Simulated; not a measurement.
# C₃H₁₁NO₃Zr: a spread of methods and bases, part 2 of 2

Gaussian basis; the settings change from run to run. Earlier steps stand in the parts before.

## (8) r2SCAN50/ANO-RCC-VTZP

Set apart from the defaults: unrestricted orbitals, D3(BJ) dispersion.

in.yaml

```yaml
crystal:
  periodic: [false, false, false]
  atoms:
    - {symbol: C, position_ang: [2.474479, -1.176395, 1.652821]}
    - {symbol: O, position_ang: [1.646379, -0.490868, 0.778055]}
    - {symbol: Zr, position_ang: [0.242133, 0.291175, -0.285582]}
    - {symbol: N, position_ang: [1.081788, 1.814669, -1.372671]}
    - {symbol: O, position_ang: [-1.125016, 0.971990, 0.897598]}
    - {symbol: C, position_ang: [-2.031004, 1.722672, 1.627568]}
    - {symbol: O, position_ang: [-0.575978, -0.921254, -1.540792]}
    - {symbol: C, position_ang: [-1.263219, -1.897443, -2.244793]}
    - {symbol: H, position_ang: [2.554040, -2.232818, 1.371387]}
    - {symbol: H, position_ang: [2.091933, -1.123789, 2.678936]}
    - {symbol: H, position_ang: [3.482647, -0.746669, 1.643026]}
    - {symbol: H, position_ang: [0.762559, 2.143275, -2.273183]}
    - {symbol: H, position_ang: [1.888344, 2.359106, -1.100918]}
    - {symbol: H, position_ang: [-1.838886, 1.626384, 2.702833]}
    - {symbol: H, position_ang: [-1.966377, 2.785510, 1.364606]}
    - {symbol: H, position_ang: [-3.057308, 1.387146, 1.436521]}
    - {symbol: H, position_ang: [-0.827397, -2.887908, -2.069805]}
    - {symbol: H, position_ang: [-1.221955, -1.694916, -3.321109]}
    - {symbol: H, position_ang: [-2.317160, -1.929867, -1.944500]}
basis:
  gaussian: {orbitals: ANO-RCC-VTZP}
magnetization: {spin_polarized: true, initial_magnetization: 0}
hamiltonian: {xc: {name: r2SCAN50}, dispersion: d3bj}
output: {forces: true}
```

Launch:

```console
> dft run in.yaml --threads 4 --pin off --events-out ev --progress --plain --max-ram 66560MiB --backend cuda --devices 0, --max-vram 37GiB
```

Standard output, shortened:

```text
Warning: the engine holds no damping parameters fitted to this dispersion correction and functional, so the run takes those fitted to r2scan50 beside the three-body term, which d3bj leaves out (hamiltonian.dispersion, under Limitations)
Functional definition: r2SCAN50
  name "r2SCAN50"
  cite "Bursch, Neugebauer, Ehlert & Grimme, J. Chem. Phys. 156, 134105 (2022) doi:10.1063/5.0086040"
  cite "Furness, Kaplan, Ning, Perdew & Sun, J. Phys. Chem. Lett. 11, 8208 (2020) doi:10.1021/acs.jpclett.0c02405"
  cite "Furness, Kaplan, Ning, Perdew & Sun, J. Phys. Chem. Lett. 11, 9248 (2020) doi:10.1021/acs.jpclett.0c03077"
  parent r2scan
[...]
3247 factors; their error is unknown
[...]
mean field -108844.23154351 eV, -3999.9517319539 hartree, gradient 7.8e-5 eV, S^2 0.000000; 0 other end points of the search recorded, 0 dependent functions left out
[...]
reference -108844.23157297 eV, -3999.9517330366 hartree; 50, 50 occupied and 382, 382 virtual orbitals, 3247 factors
[...]
Atom 8 at     2.554040    -2.232818     1.371387 Å, force    -0.044368     0.369093     0.078707 eV/Å
Atom 9 at     2.091933    -1.123789     2.678936 Å, force     0.112393    -0.004663    -0.364283 eV/Å
Atom 10 at     3.482647    -0.746669     1.643026 Å, force    -0.355246    -0.134365    -0.011236 eV/Å
Atom 11 at     0.762559     2.143275    -2.273183 Å, force     0.161020    -0.140988     0.414964 eV/Å
Atom 12 at     1.888344     2.359106    -1.100918 Å, force    -0.372420    -0.243118    -0.140746 eV/Å
Atom 13 at    -1.838886     1.626384     2.702833 Å, force    -0.047546     0.019128    -0.377622 eV/Å
Atom 14 at    -1.966377     2.785510     1.364606 Å, force    -0.004158    -0.373000     0.074476 eV/Å
Atom 15 at    -3.057308     1.387146     1.436521 Å, force     0.364292     0.100098     0.050396 eV/Å
Atom 16 at    -0.827397    -2.887908    -2.069805 Å, force    -0.134183     0.352715    -0.044008 eV/Å
Atom 17 at    -1.221955    -1.694916    -3.321109 Å, force    -0.002791    -0.052393     0.376497 eV/Å
Atom 18 at    -2.317160    -1.929867    -1.944500 Å, force     0.370162     0.029894    -0.086776 eV/Å
Dipole moment:    -0.027936    -0.044986     0.035152 e Å
```

Run time: 25 s. Hardware: 1 × H100 (card shared with other runs) with 4 threads of AMD EPYC 7R13, shared host; peak host memory 1.8 GiB.

Largest force 0.467 eV/Å, dipole 0.31 D, ⟨S²⟩ 0.000.

## (9) B2GP-PLYP/def2-mTZVP

Changes to in.yaml since step 8:

```diff
@@ -23,5 +23,4 @@
 basis:
-  gaussian: {orbitals: ANO-RCC-VTZP}
-magnetization: {spin_polarized: true, initial_magnetization: 0}
-hamiltonian: {xc: {name: r2SCAN50}, dispersion: d3bj}
+  gaussian: {orbitals: def2-mTZVP}
+hamiltonian: {xc: {name: B2GP-PLYP}}
 output: {forces: true}
```

Launch:

```console
> dft run in.yaml --threads 4 --pin off --events-out ev --progress --plain --max-ram 66560MiB --backend cpu
```

Standard output, shortened:

```text
Functional definition: B2GP-PLYP
  name "B2GP-PLYP"
  cite "Karton, Tarnopolsky, Lamère, Schatz & Martin, J. Phys. Chem. A 112, 12868 (2008) doi:10.1021/jp801805p"
  cite "Becke, Phys. Rev. A 38, 3098 (1988) doi:10.1103/PhysRevA.38.3098"
  cite "Lee, Yang & Parr, Phys. Rev. B 37, 785 (1988) doi:10.1103/PhysRevB.37.785"
[...]
2104 factors; integrals over basis functions are off by at most 1.1e-3 eV
[...]
mean field -12177.36227939 eV, -447.5098096549 hartree, gradient 2.4e-6 eV, S^2 0.000000; 0 other end points of the search recorded, 0 dependent functions left out
7 core orbitals not correlated: weight in the atoms' cores, before any rotation towards them, 1.000 or more for the frozen orbitals, at most 0.000 for the correlated occupied ones
reference -12177.36248740 eV, -447.5098172993 hartree; 29, 29 occupied and 178, 178 virtual orbitals, 2104 factors
[...]
Atom 9 at     2.091933    -1.123789     2.678936 Å, force     0.051759    -0.003067    -0.154099 eV/Å
Atom 10 at     3.482647    -0.746669     1.643026 Å, force    -0.148584    -0.063645     0.000262 eV/Å
Atom 11 at     0.762559     2.143275    -2.273183 Å, force    -0.024457     0.038510    -0.107924 eV/Å
Atom 12 at     1.888344     2.359106    -1.100918 Å, force     0.097920     0.062144     0.019274 eV/Å
Atom 13 at    -1.838886     1.626384     2.702833 Å, force    -0.028196     0.011343    -0.157296 eV/Å
Atom 14 at    -1.966377     2.785510     1.364606 Å, force    -0.002055    -0.157438     0.031739 eV/Å
Atom 15 at    -3.057308     1.387146     1.436521 Å, force     0.150606     0.046619     0.028622 eV/Å
Atom 16 at    -0.827397    -2.887908    -2.069805 Å, force    -0.059816     0.150396    -0.022770 eV/Å
Atom 17 at    -1.221955    -1.694916    -3.321109 Å, force    -0.005367    -0.029790     0.158763 eV/Å
Atom 18 at    -2.317160    -1.929867    -1.944500 Å, force     0.157163     0.010434    -0.040512 eV/Å
Dipole moment:    -0.031366    -0.053854     0.040125 e Å
```

It took 18 s on 4 threads of AMD EPYC 7R13, shared host; peak memory 0.89 GiB.

Largest force 0.697 eV/Å, dipole 0.36 D.

## (10) All runs side by side

| level | charge | multiplicity | geometry | functions | energy (eV) | time |
| --- | --- | --- | --- | --- | --- | --- |
| CAM-B3LYP/ANO-RCC-VTZP | 0 | 1 | scaled | 432 | -108850.220 | 23 s |
| B97/def2-mTZVP | 1 | 2 | relaxed | 214 | -12204.538 | 50 s |
| HF/def2-SVP | 1 | 2 | shaken | 184 | -12119.084 | 27 s |
| B97/def2-SVP | 1 | 2 | relaxed | 184 | -12187.142 | 38 s |
| r2SCANh/def2-SVP | 1 | 2 | relaxed | 184 | -12184.707 | 72 s |
| B3LYP5/cc-pVTZ-DK | 0 | 1 | shaken | 441 | -108837.530 | 27 s |
| r2SCAN50/ANO-RCC-VTZP | 0 | 1 | relaxed | 432 | -108844.381 | 25 s |
| B2GP-PLYP/def2-mTZVP | 0 | 1 | relaxed | 214 | -12193.991 | 18 s |

## (11) What came out

The summary covers parts 1 to 2.

| quantity | value |
| --- | --- |
| runs | 8 |
| quickest | B2GP-PLYP/def2-mTZVP, 18 s |
| slowest | r2SCANh/def2-SVP, 72 s |
| spread of total energies, same state and geometry | 96650.4 eV |
| dipole, same state and geometry | 0.31 to 0.36 D |

r2SCANh/def2-SVP took 4 times as long as B2GP-PLYP/def2-mTZVP. The jobs differ in tasks and options as well as level. Total energies at one charge and spin differ by 96650 eV between levels, so only differences within one level mean anything. Some of these runs are scalar-relativistic and others not, which shifts the totals of all-electron atoms past neon by several eV an atom and more; core potentials, where a basis has them, take the core out of the total altogether. At the PBE0-D4/def2-TZVP geometry and in the same state, the sound runs without point charges leave forces up to 0.70 eV/Å (B2GP-PLYP/def2-mTZVP), against 3.8 eV/Å where the atoms were moved.
